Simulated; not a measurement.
# C₃H₃ClO₂Zn: single points with varied inputs

How do the results and run time of C₃H₃ClO₂Zn respond when the settings are drawn wide?

The runs use an electronic-structure code, Gaussian basis; the settings change from run to run.

### 1 The geometry

The structure was relaxed beforehand with PBE0-D4 in a triple-zeta def2 set.

SMILES `[Cl][Zn-]1[O]C=CC=[O+]1`, 10 atoms, charge 0, spin multiplicity 1.

Atoms are counted from 1 here; the program's logs count them from 0.

Bond lengths: Cl1–Zn2 2.115 Å, Zn2–O3 1.935 Å, Zn2–O7 1.935 Å, O3–C4 1.264 Å, C4–C5 1.392 Å, C4–H8 1.097 Å, C5–C6 1.392 Å, C5–H9 1.082 Å, C6–O7 1.264 Å, C6–H10 1.097 Å. Angles: Cl1–Zn2–O3 131.8°, Cl1–Zn2–O7 131.8°, O3–Zn2–O7 96.5°, Zn2–O3–C4 122.1°, O3–C4–C5 127.5°, O3–C4–H8 115.3°, C5–C4–H8 117.2°, C4–C5–C6 124.3°, C4–C5–H9 117.8°, C6–C5–H9 117.8°, C5–C6–O7 127.5°, C5–C6–H10 117.2°, O7–C6–H10 115.3°, Zn2–O7–C6 122.1°.

As a file:

```xyz
10
C3H3ClO2Zn
Cl    1.8545   -3.2257    1.5891
Zn    0.8863   -1.5395    0.7577
O    -0.2908   -1.3502   -0.7666
C    -0.7766   -0.2336   -1.1050
C    -0.5755    0.9995   -0.4919
C     0.2232    1.1963    0.6308
O     0.8818    0.3268    1.2693
H    -1.4305   -0.2549   -1.9859
H    -1.0723    1.8615   -0.9158
H     0.3000    2.2199    1.0184
```

### 2 PBE0/def2-SVP

This run has charge +1, multiplicity 2, restricted open-shell orbitals, relativity set to scalar.

Contents of in.yaml:

```yaml
crystal:
  periodic: [false, false, false]
  atoms:
    - {symbol: Cl, position_ang: [1.854478, -3.225713, 1.589118]}
    - {symbol: Zn, position_ang: [0.886271, -1.539511, 0.757650]}
    - {symbol: O, position_ang: [-0.290814, -1.350247, -0.766628]}
    - {symbol: C, position_ang: [-0.776648, -0.233556, -1.105033]}
    - {symbol: C, position_ang: [-0.575450, 0.999487, -0.491869]}
    - {symbol: C, position_ang: [0.223170, 1.196289, 0.630763]}
    - {symbol: O, position_ang: [0.881793, 0.326772, 1.269282]}
    - {symbol: H, position_ang: [-1.430543, -0.254928, -1.985877]}
    - {symbol: H, position_ang: [-1.072251, 1.861525, -0.915818]}
    - {symbol: H, position_ang: [0.300003, 2.219882, 1.018411]}
basis:
  gaussian: {orbitals: def2-SVP}
total_charge: 1
magnetization: {spin_polarized: false, initial_magnetization: 1}
hamiltonian: {xc: {name: PBE0}, pseudopotentials: {relativity: scalar}}
```

The run is started by

```bash
dft run in.yaml --threads 4 --pin off --events-out ev --progress --plain --max-ram 11315MiB
```

Log:

```text
Functional definition: PBE0
  name "PBE0"
  cite "Adamo & Barone, J. Chem. Phys. 110, 6158 (1999) doi:10.1063/1.478522"
  cite "Perdew, Burke & Ernzerhof, Phys. Rev. Lett. 77, 3865 (1996) doi:10.1103/PhysRevLett.77.3865"
  parent pbe
  parameter a = 0.25
  parameter kappa = 0.804
  parameter beta = 0.06672455060314922
  exchange = (1 - a)*pbe_x(kappa = kappa, mu = beta*pi^2/3) + a*exact_x
  correlation = pbe_c(beta = beta)
1309 factors; integrals over basis functions are off by at most 1.2e-3 eV
mean field evaluation 1: about -68535.5905 eV, gradient 8.0e1 eV
mean field evaluation 2: about -68535.9642 eV, gradient 8.0e1 eV
mean field evaluation 4: about -68546.6517 eV, gradient 3.2e1 eV
mean field evaluation 8: about -68546.9637 eV, gradient 2.3e1 eV
mean field evaluation 16: about -68549.8858 eV, gradient 2.4e-1 eV
mean field evaluation 32: about -68549.8870 eV, gradient 9.0e-6 eV
mean field evaluation 64: about -68549.8752 eV, gradient 1.2e0 eV
mean field -68549.88701790 eV, -2519.1618831254 hartree, gradient 9.0e-6 eV, S^2 0.750000; 6 other end points of the search recorded, 0 dependent functions left out
reference -68549.88705641 eV, -2519.1618845408 hartree; 42, 41 occupied and 92, 93 virtual orbitals, 1309 factors
Total energy: -68549.88705641 eV, -2519.1618845408 hartree
Relativity: scalar
```

Wall time 15 s (4 threads of Arm Neoverse V1, shared host); peak memory 0.56 GiB.

### 3 revPBE0/def2-TZVP

Set apart from the defaults: coordinates scaled by 1.12.

Contents of in.yaml:

```yaml
crystal:
  periodic: [false, false, false]
  atoms:
    - {symbol: Cl, position_ang: [2.077016, -3.612799, 1.779812]}
    - {symbol: Zn, position_ang: [0.992624, -1.724252, 0.848568]}
    - {symbol: O, position_ang: [-0.325711, -1.512277, -0.858624]}
    - {symbol: C, position_ang: [-0.869846, -0.261582, -1.237637]}
    - {symbol: C, position_ang: [-0.644504, 1.119425, -0.550893]}
    - {symbol: C, position_ang: [0.249951, 1.339843, 0.706454]}
    - {symbol: O, position_ang: [0.987608, 0.365985, 1.421596]}
    - {symbol: H, position_ang: [-1.602208, -0.285520, -2.224182]}
    - {symbol: H, position_ang: [-1.200921, 2.084909, -1.025716]}
    - {symbol: H, position_ang: [0.336004, 2.486268, 1.140621]}
basis:
  gaussian: {orbitals: def2-TZVP}
hamiltonian: {xc: {name: revPBE0}}
```

Same command.

Log:

```text
Functional definition: revPBE0
  name "revPBE0"
  cite "Zhang & Yang, Phys. Rev. Lett. 80, 890 (1998) doi:10.1103/PhysRevLett.80.890"
  cite "Adamo & Barone, J. Chem. Phys. 110, 6158 (1999) doi:10.1063/1.478522"
  cite "Perdew, Burke & Ernzerhof, Phys. Rev. Lett. 77, 3865 (1996) doi:10.1103/PhysRevLett.77.3865"
  parameter a = 0.25
  parameter kappa = 1.245
  parameter beta = 0.06672455060314922
  exchange = (1 - a)*pbe_x(kappa = kappa, mu = beta*pi^2/3) + a*exact_x
  correlation = pbe_c(beta = beta)
1783 factors; their error is unknown
mean field evaluation 1: about -68181.0084 eV, gradient 6.6e1 eV
mean field evaluation 2: about -68161.9389 eV, gradient 1.3e2 eV
mean field evaluation 4: about -68188.7582 eV, gradient 9.2e0 eV
mean field evaluation 8: about -68188.9109 eV, gradient 2.6e-1 eV
mean field evaluation 16: about -68189.0373 eV, gradient 2.9e-4 eV
mean field -68189.03734638 eV, -2505.9009022900 hartree, gradient 4.1e-5 eV, S^2 0.000000; 0 other end points of the search recorded, 0 dependent functions left out
reference -68189.03739352 eV, -2505.9009040221 hartree; 42, 42 occupied and 216, 216 virtual orbitals, 1783 factors
Total energy: -68189.03739352 eV, -2505.9009040221 hartree
```

Wall time 4.6 s (4 threads of Arm Neoverse V1, shared host); peak memory 0.67 GiB.

### 4 r2SCAN0/aug-pcseg-2

Set apart from the defaults: finite nuclei, D4 dispersion.

Contents of in.yaml:

```yaml
crystal:
  periodic: [false, false, false]
  atoms:
    - {symbol: Cl, position_ang: [1.854478, -3.225713, 1.589118]}
    - {symbol: Zn, position_ang: [0.886271, -1.539511, 0.757650]}
    - {symbol: O, position_ang: [-0.290814, -1.350247, -0.766628]}
    - {symbol: C, position_ang: [-0.776648, -0.233556, -1.105033]}
    - {symbol: C, position_ang: [-0.575450, 0.999487, -0.491869]}
    - {symbol: C, position_ang: [0.223170, 1.196289, 0.630763]}
    - {symbol: O, position_ang: [0.881793, 0.326772, 1.269282]}
    - {symbol: H, position_ang: [-1.430543, -0.254928, -1.985877]}
    - {symbol: H, position_ang: [-1.072251, 1.861525, -0.915818]}
    - {symbol: H, position_ang: [0.300003, 2.219882, 1.018411]}
basis:
  gaussian: {orbitals: aug-pcseg-2, nuclear_model: gaussian}
hamiltonian: {xc: {name: r2SCAN0}, dispersion: d4}
output: {forces: true}
```

The command is unchanged.

Log:

```text
Functional definition: r2SCAN0
  name "r2SCAN0"
  cite "Bursch, Neugebauer, Ehlert & Grimme, J. Chem. Phys. 156, 134105 (2022) doi:10.1063/5.0086040"
  cite "Furness, Kaplan, Ning, Perdew & Sun, J. Phys. Chem. Lett. 11, 8208 (2020) doi:10.1021/acs.jpclett.0c02405"
  cite "Furness, Kaplan, Ning, Perdew & Sun, J. Phys. Chem. Lett. 11, 9248 (2020) doi:10.1021/acs.jpclett.0c03077"
  parent r2scan
  parameter a = 0.25
  parameter k0 = 0.174
  parameter k1 = 0.065
  parameter a1 = 4.9479
  exchange = (1 - a)*r2scan_x(k0 = k0, k1 = k1, a1 = a1) + a*exact_x
  correlation = r2scan_c
2114 factors; their error is unknown
mean field evaluation 1: about -68187.3084 eV, gradient 6.8e1 eV
mean field evaluation 2: about -68183.0848 eV, gradient 9.2e1 eV
mean field evaluation 4: about -68195.4679 eV, gradient 3.8e0 eV
mean field evaluation 8: about -68195.4947 eV, gradient 3.7e-1 eV
mean field evaluation 16: about -68195.7321 eV, gradient 5.3e-4 eV
mean field -68195.73211964 eV, -2506.1469306692 hartree, gradient 3.9e-5 eV, S^2 0.000000; 0 other end points of the search recorded, 0 dependent functions left out
the calculation of the forces begins
reference -68195.73214019 eV, -2506.1469314244 hartree; 42, 42 occupied and 388, 388 virtual orbitals, 2114 factors
Total energy: -68195.81374929 eV, -2506.1499305035 hartree
Atom 0 at     1.854478    -3.225713     1.589118 Å, force    -0.076835     0.134335    -0.066473 eV/Å
Atom 1 at     0.886271    -1.539511     0.757650 Å, force    -0.050521     0.087577    -0.042955 eV/Å
Atom 2 at    -0.290814    -1.350247    -0.766628 Å, force     0.027728     0.271611     0.113779 eV/Å
Atom 3 at    -0.776648    -0.233556    -1.105033 Å, force     0.006729    -0.115350    -0.023262 eV/Å
Atom 4 at    -0.575450     0.999487    -0.491869 Å, force    -0.004654     0.007694    -0.004175 eV/Å
Atom 5 at     0.223170     1.196289     0.630763 Å, force     0.072476    -0.021470     0.090720 eV/Å
Atom 6 at     0.881793     0.326772     1.269282 Å, force    -0.174809    -0.018016    -0.238055 eV/Å
Atom 7 at    -1.430543    -0.254928    -1.985877 Å, force     0.121837     0.008106     0.165192 eV/Å
Atom 8 at    -1.072251     1.861525    -0.915818 Å, force     0.094964    -0.164272     0.080686 eV/Å
Atom 9 at     0.300003     2.219882     1.018411 Å, force    -0.016914    -0.190216    -0.075456 eV/Å
Dipole moment:    -0.512703     0.891636    -0.439239 e Å
```

Run time: 33 s. Hardware: 4 threads of Arm Neoverse V1, shared host; peak memory 2.6 GiB.

Largest force 0.296 eV/Å, dipole 5.37 D.

### 5 MP2/cc-pVTZ

Set apart from the defaults: charge -1, multiplicity 2, high accuracy.

Edit in.yaml of step 4 so:

```diff
@@ -14,4 +14,8 @@
 basis:
-  gaussian: {orbitals: aug-pcseg-2, nuclear_model: gaussian}
-hamiltonian: {xc: {name: r2SCAN0}, dispersion: d4}
+  gaussian: {orbitals: cc-pVTZ}
+total_charge: -1
+magnetization: {spin_polarized: true, initial_magnetization: 1}
+hamiltonian: {xc: {name: HF}}
+correlation: {method: mp2}
+accuracy: high
 output: {forces: true}
```

Launched as before.

Log:

```text
Functional definition: HF
  name "HF"
  cite "Fock, Z. Phys. 61, 126 (1930) doi:10.1007/BF01340294"
  parent pbe
  exchange = exact_x
  correlation = 0
5168 factors; integrals over basis functions are off by at most 2.0e-8 eV
mean field evaluation 1: about -68096.6177 eV, gradient 2.4e1 eV
mean field evaluation 2: about -68096.6328 eV, gradient 2.4e1 eV
mean field evaluation 4: about -68099.8672 eV, gradient 6.0e0 eV
mean field evaluation 8: about -68100.0960 eV, gradient 2.7e-1 eV
mean field evaluation 16: about -68098.4845 eV, gradient 2.3e0 eV
mean field -68100.09710676 eV, -2502.6324087697 hartree, gradient 5.1e-8 eV, S^2 0.908954; 1 other end points of the search recorded, 0 dependent functions left out
15 core orbitals not correlated: weight in the atoms' cores, before any rotation towards them, 1.000 or more for the frozen orbitals, at most 0.000 for the correlated occupied ones
reference -68100.09710676 eV, -2502.6324087697 hartree; 28, 27 occupied and 251, 252 virtual orbitals, 5168 factors
second order -54.50596994 eV of doubles, -0.00000000 eV of singles
the calculation of the forces begins
mean field evaluation 32: about -68100.0815 eV, gradient 1.1e-1 eV
Total energy: -68154.60307670 eV, -2504.6354662197 hartree
Atom 0 at     1.854478    -3.225713     1.589118 Å, force     0.216313    -0.375871     0.184982 eV/Å
Atom 1 at     0.886271    -1.539511     0.757650 Å, force    -0.953483     1.657347    -0.815972 eV/Å
Atom 2 at    -0.290814    -1.350247    -0.766628 Å, force     1.962906    -4.003324     1.510156 eV/Å
Atom 3 at    -0.776648    -0.233556    -1.105033 Å, force    -1.662949     3.575414    -1.226554 eV/Å
Atom 4 at    -0.575450     0.999487    -0.491869 Å, force     0.241486    -0.418071     0.204978 eV/Å
Atom 5 at     0.223170     1.196289     0.630763 Å, force    -2.098664     2.951942    -1.983494 eV/Å
Atom 6 at     0.881793     0.326772     1.269282 Å, force     2.339115    -3.464853     2.163680 eV/Å
Atom 7 at    -1.430543    -0.254928    -1.985877 Å, force     0.009371     0.073100     0.033357 eV/Å
Atom 8 at    -1.072251     1.861525    -0.915818 Å, force    -0.006761     0.012260    -0.006138 eV/Å
Atom 9 at     0.300003     2.219882     1.018411 Å, force    -0.047334    -0.007944    -0.064995 eV/Å
Dipole moment:     0.168087    -0.291672     0.143400 e Å
```

Run time: 3.8 min. Hardware: 4 threads of Arm Neoverse V1, shared host; peak memory 3.9 GiB.

Largest force 4.707 eV/Å, ⟨S²⟩ 0.909. The spin excess of 0.16 shows a contaminated determinant.

### 6 rPW86-PBE/6-31G

Options: charge +1, multiplicity 2.

Edit in.yaml of step 5 so:

```diff
@@ -14,8 +14,6 @@
 basis:
-  gaussian: {orbitals: cc-pVTZ}
-total_charge: -1
+  gaussian: {orbitals: 6-31G}
+total_charge: 1
 magnetization: {spin_polarized: true, initial_magnetization: 1}
-hamiltonian: {xc: {name: HF}}
-correlation: {method: mp2}
-accuracy: high
+hamiltonian: {xc: {name: rPW86-PBE}}
 output: {forces: true}
```

Launched as before.

Log:

```text
Functional definition: rPW86-PBE
  name "rPW86-PBE"
  cite "Murray, Lee & Langreth, J. Chem. Theory Comput. 5, 2754 (2009) doi:10.1021/ct900365q"
  cite "Perdew, Burke & Ernzerhof, Phys. Rev. Lett. 77, 3865 (1996) doi:10.1103/PhysRevLett.77.3865"
  parent pbe
  exchange = rpw86_x
  correlation = pbe_c
1375 factors; their error is unknown
mean field evaluation 1: about -68109.3876 eV, gradient 1.8e2 eV
mean field evaluation 2: about -67532.0689 eV, gradient 3.4e2 eV
mean field evaluation 4: about -67881.0030 eV, gradient 2.0e2 eV
mean field evaluation 8: about -68223.7786 eV, gradient 3.0e0 eV
mean field evaluation 16: about -68223.8129 eV, gradient 1.1e-2 eV
mean field evaluation 32: about -68221.8141 eV, gradient 5.7e0 eV
mean field evaluation 64: about -68223.6607 eV, gradient 2.2e0 eV
mean field -68223.81289549 eV, -2507.1788801481 hartree, gradient 2.5e-6 eV, S^2 0.752474; 7 other end points of the search recorded, 0 dependent functions left out
the calculation of the forces begins
reference -68223.81301231 eV, -2507.1788844409 hartree; 42, 41 occupied and 51, 52 virtual orbitals, 1375 factors
Total energy: -68223.81301231 eV, -2507.1788844409 hartree
Atom 0 at     1.854478    -3.225713     1.589118 Å, force     0.401400    -0.698974     0.344454 eV/Å
Atom 1 at     0.886271    -1.539511     0.757650 Å, force    -0.152963     0.268504    -0.133028 eV/Å
Atom 2 at    -0.290814    -1.350247    -0.766628 Å, force     1.211801    -2.089802     1.001326 eV/Å
Atom 3 at    -0.776648    -0.233556    -1.105033 Å, force    -1.036502     1.470793    -1.538352 eV/Å
Atom 4 at    -0.575450     0.999487    -0.491869 Å, force    -0.437246     0.758967    -0.373346 eV/Å
Atom 5 at     0.223170     1.196289     0.630763 Å, force    -1.031161     2.118180    -0.227368 eV/Å
Atom 6 at     0.881793     0.326772     1.269282 Å, force     1.188938    -2.078641     1.049878 eV/Å
Atom 7 at    -1.430543    -0.254928    -1.985877 Å, force    -0.246357    -0.090807    -0.004687 eV/Å
Atom 8 at    -1.072251     1.861525    -0.915818 Å, force    -0.105268     0.182943    -0.090037 eV/Å
Atom 9 at     0.300003     2.219882     1.018411 Å, force     0.207359     0.158837    -0.028839 eV/Å
Dipole moment:    -0.650852     1.131191    -0.556936 e Å
```

Wall time 23 s (4 threads of Arm Neoverse V1, shared host); peak memory 0.42 GiB.

Largest force 2.615 eV/Å, ⟨S²⟩ 0.752.

(Part 1 of 2 ends here.)
